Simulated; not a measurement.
**Os: stress in a strained cell**

Os is deformed so: zz strain of -1 %. What stress and forces result, by LAPW, PAW and all-electron datasets made for the crystal?

Program: an electronic-structure code. Level of theory: DFT PBEsol, scalar-relativistic. These are calculated values, not measurements.

## Step 1: The starting structure

Symmetry: Fm-3m, No. 225, cubic system. Conventional cell: a = 3.890 Å, b = 3.890 Å, c = 3.890 Å, α = 90.00°, β = 90.00°, γ = 90.00°. Os (site symmetry m-3m) is surrounded by 12 Os at 2.75 Å.

As a file:

```
Os
1.0
     0.00000    1.94500    1.94500
     1.94500    0.00000    1.94500
     1.94500    1.94500    0.00000
Os
1
Direct
  0.00000 0.00000 0.00000
```

## Step 2: The deformed structure

Space group Fm-3m before, I4/mmm after.

## Step 3: All-electron LAPW

Contents of input.yaml:

```yaml
crystal:
  lattice:
    - [0.0, 1.945, 1.92555]
    - [1.945, 0.0, 1.92555]
    - [1.945, 1.945, 0.0]
  atoms:
    - { symbol: Os, position: [0.0, 0.0, 0.0] }
kpoints:
  mp_grid: { grid: [14, 14, 14] }
  band_path:
    path:
      - [0.0, 0.0, 0.0]
      - [0.0, 0.5, 0.5]
      - [0.25, 0.75, 0.5]
      - [0.0, 0.5, 0.0]
      - [0.0, 0.0, 0.0]
      - [0.5, 0.5, 0.0]
      - [0.3775380063, 0.6224619937, 0.0]
      - [-0.3775380063, 0.3775380063, 0.0]
      - [0.0, 0.0, 0.0]
    npoints: 5
scf:
  occupations: { method: fermi_dirac, width: 0.05 }
hamiltonian:
  xc: pbesol
  pseudopotentials: { kind: all_electron, lapw: { basis_error: 0.0005 } }
output:
  forces: true
  stress: true
  eigenvalues: true
```

The run is started by

```sh
dft run input.yaml --threads 1 --pin off --max-ram 3072MiB --backend cpu --events-out ev --progress --plain --runs-dir out
```

Output, shortened:

```text
LAPW: plane waves up to 8.876 Å⁻¹, error target 5.0e-4 eV per atom; small_component_spin mean_spin; Os in spheres of 1.368 Å, 40 of its electrons in bands, Dirac shells []
[...]
Pseudopotentials: kind: all_electron
Pseudopotential: Os, LAPW, valence charge 40, Koelling and Harmon's equation, gaussian nucleus
Functional definition: PBEsol
[...]
Crystal: 1 atoms, lattice volume = 14.569 Å³
Basis set: ecut = 300.17287654246525 eV, 169 PW (Γ), exchange–correlation at level 2
Bands: 24, of which v1, the nominal top of the filled ones, is band 20 counted from 1 (19 counted from 0)
Symmetry: 16 space group operations
Space group: I4/mmm (ITA 139), of the structure as read, at distance tolerance 2.4e-5 Å
k-points: 244 of 2744
[...]
SCF iter   1: F=—  HF=-469292.443720 eV  |F-HF|=—  |Δ(HF+E_count)|=         —  Δρ=2.54e-2  dr2=4.16e-2  ethr=1.03e-4  ⟨swp⟩=3.0  Hψ=37375  notcnv=0
[...]
SCF iter   6: F=-469292.266146 eV  HF=-469292.266146 eV  |F-HF|=2.33e-9  |Δ(HF+E_count)|=   1.40e-7  Δρ=2.71e-6  dr2=4.28e-10  ethr=1.11e-9  ⟨swp⟩=2.0  Hψ=17143  notcnv=0
[...]
NSCF: frozen V_eff on 41 k-points
SCF converged after 6 iterations
Free energy (F): -469292.266146 eV
[...]
E sigma→0 (E₀):  -469292.261047 eV
Entropy (-TS):   -0.010197 eV (-10.197 meV/atom)
Fermi energy:    30.894009 eV
[...]
--- Forces (eV/Å), atoms counted from 1 ---
  atom   1  Os    -0.00000000    -0.00000000     0.00000000
[...]
--- Stress (GPa, compression-positive) ---
      -17.438304       0.000000       0.000000
        0.000000     -17.438304       0.000000
        0.000000       0.000000     -14.716631
  P = ⅓ Tr σ = -16.5311 GPa (-165.311 kbar)
--- Band table (eV; the first three rows and the last of 244) ---
  k-point 0: bands = ["-236.2660", "-236.2660", "-236.2651", "-236.2527", "-236.2475", "-55.4826", "-16.0404", "-16.0168", "-16.0143", "-16.0143", "-16.0099", "-16.0099", "-16.0080", "-14.3971", "-14.3971", "-14.3956", "20.4244", "28.0558", "28.0558", "28.1928", "30.9027", "31.0800", [...]
[...]
```

Wall time 33 s (1 thread of Arm Neoverse V2, shared host); peak memory 0.5 GiB.

Result: pressure -16.53 GPa; no gap.

## Step 4: Frozen-core PAW

Contents of input.yaml:

```yaml
crystal:
  lattice:
    - [0.0, 1.945, 1.92555]
    - [1.945, 0.0, 1.92555]
    - [1.945, 1.945, 0.0]
  atoms:
    - { symbol: Os, position: [0.0, 0.0, 0.0] }
kpoints:
  mp_grid: { grid: [14, 14, 14] }
scf:
  occupations: { method: fermi_dirac, width: 0.05 }
hamiltonian:
  xc: pbesol
  pseudopotentials: { kind: paw }
output:
  forces: true
  stress: true
  eigenvalues: true
  efg: { contact_densities: true }
```

The run is started by

```sh
dft run input.yaml --threads 1 --pin off --max-ram 3072MiB --backend cpu --events-out ev --progress --plain --runs-dir out
```

Output, shortened:

```text
Os: output.efg is read without spin–orbit coupling, which moves field gradients at and beside such atoms by some per cent and up to a factor of two; PAW files take it under magnetization.noncollinear and magnetization.spin_orbit
[...]
Pseudopotentials: kind: paw
Pseudopotential: Os, paw, valence charge 16, recommended cutoff 420 eV (normal)
Functional definition: PBEsol
[...]
Crystal: 1 atoms, lattice volume = 14.569 Å³
Basis set: ecut = 420 eV, 283 PW (Γ), exchange–correlation on 40×40×40 points (8 copies of the dense FFT grid, shifted against one another)
Bands: 12, of which v1, the nominal top of the filled ones, is band 8 counted from 1 (7 counted from 0)
Symmetry: 16 space group operations
Space group: I4/mmm (ITA 139), of the structure as read, at distance tolerance 2.4e-5 Å
k-points: 244 of 2744
[...]
SCF converged after 6 iterations
Free energy (F): -11250.878544 eV
[...]
E sigma→0 (E₀):  -11250.873447 eV
Entropy (-TS):   -0.010194 eV (-10.194 meV/atom)
Fermi energy:    24.444324 eV
[...]
--- Forces (eV/Å), atoms counted from 1 ---
  atom   1  Os     0.00000000     0.00000000     0.00000000
[...]
--- Stress (GPa, compression-positive) ---
      -17.464228       0.000000       0.000000
        0.000000     -17.464228       0.000000
        0.000000       0.000000     -14.740132
  P = ⅓ Tr σ = -16.5562 GPa (-165.562 kbar)
--- PAW observables at the nuclei: V_zz in 10²¹ V/m², potentials from the cell's mean, atoms counted from 1 ---
  atom   1  Os V_zz =    -0.013354   η = 0.0000   by run symmetry: allowed
            electrostatic potential = -15468.428636 V   contact ρ = 10298580.774514 e/Å³
--- Band table (eV; the first three rows and the last of 244) ---
  k-point 0: bands = ["-61.9301", "-20.8464", "-20.8464", "-20.8451", "13.9681", "21.6046", "21.6046", "21.7416", "24.4521", "24.6294", "37.8690", "43.2323"]
[...]
```

Wall time 3.5 s (1 thread of Arm Neoverse V2, shared host); peak memory 0.35 GiB.

This run gives: pressure -16.56 GPa; no gap.

## Step 5: Datasets made for this crystal

Edit input.yaml of step 4 so:

```diff
@@ -13,3 +13,3 @@
   xc: pbesol
-  pseudopotentials: { kind: paw }
+  pseudopotentials: { kind: all_electron, datasets: crystal }
 output:
```

The run is started by

```sh
dft run input.yaml --threads 1 --pin off --max-ram 3072MiB --backend cpu --events-out ev --progress --plain --runs-dir out
```

Output, shortened:

```text
[...]
Os: output.efg is read without spin–orbit coupling, which moves field gradients at and beside such atoms by some per cent and up to a factor of two; PAW files take it under magnetization.noncollinear and magnetization.spin_orbit
[...]
Pseudopotentials: kind: all_electron
Pseudopotential: Os, paw, valence charge 30, recommended cutoff 300 eV (normal), Koelling and Harmon's equation, gaussian nucleus
Functional definition: PBEsol
[...]
Crystal: 1 atoms, lattice volume = 14.569 Å³
Basis set: ecut = 300 eV, 169 PW (Γ), exchange–correlation on 32×32×32 points (8 copies of the dense FFT grid, shifted against one another)
Bands: 8, of which v1, the nominal top of the filled ones, is band 4 counted from 1 (3 counted from 0)
Symmetry: 16 space group operations
Space group: I4/mmm (ITA 139), of the structure as read, at distance tolerance 2.4e-5 Å
k-points: 244 of 2744
[...]
Fermi energy:    30.894020 eV
[...]
  The terms above E_closure are by the made datasets' own strengths, without shells solved beside the bands.
--- Forces (eV/Å), atoms counted from 1 ---
  atom   1  Os     0.00000000     0.00000000    -0.00000000
[...]
--- Stress (GPa, compression-positive) ---
      -17.436717       0.000000       0.000000
        0.000000     -17.436717       0.000000
        0.000000       0.000000     -14.715797
  P = ⅓ Tr σ = -16.5297 GPa (-165.297 kbar)
  It holds what live shells' own plane waves past their cutoff add
--- PAW observables at the nuclei: V_zz in 10²¹ V/m², potentials from the cell's mean, atoms counted from 1 ---
  atom   1  Os V_zz =    -0.010918   η = 0.0000   by run symmetry: allowed
            electrostatic potential = -15465.563760 V   contact ρ = 10292927.407825 e/Å³
--- Band table (eV; the first three rows and the last of 244) ---
  k-point 0: bands = ["20.4244", "28.0559", "28.0559", "28.1930", "30.9026", "31.0800", "44.3080"]
[...]
```

It took 12 s on 1 thread of Arm Neoverse V2, shared host; peak memory 0.48 GiB.

This run gives: pressure -16.53 GPa; no gap.

## Step 6: Stress and forces compared

Stress (GPa, compression positive):

```tsv
method	xx	yy	zz	yz	xz	xy
LAPW	-17.44	-17.44	-14.72	0.00	0.00	0.00
PAW	-17.46	-17.46	-14.74	0.00	0.00	0.00
crystal datasets	-17.44	-17.44	-14.72	0.00	0.00	0.00
```

| method | pressure (GPa) | Vzz Os (10²¹ V/m²) | SCF cycles, all passes |
| --- | --- | --- | --- |
| LAPW | -16.53 | – | 6 |
| PAW | -16.56 | -0.01 | 6 |
| crystal datasets | -16.53 | -0.01 | 7 |

## Step 7: Results

| quantity | value |
| --- | --- |
| pressure | LAPW -16.53, PAW -16.56, crystal datasets -16.53 GPa |
| largest shear or deviatoric stress (LAPW) | 1.81 GPa |

In words: The largest part of the stress beyond the pressure is 1.81 GPa in size, in the zz component. No run of the undeformed cell stands beside it, so the pressure holds what the given cell had before the change. PAW: stress within 0.03 GPa of LAPW. Crystal datasets: stress within 0.01 GPa of LAPW. Spin-orbit coupling is left out, though the cell holds Os; in elements this heavy it can shift bands and gaps by tenths of an eV.
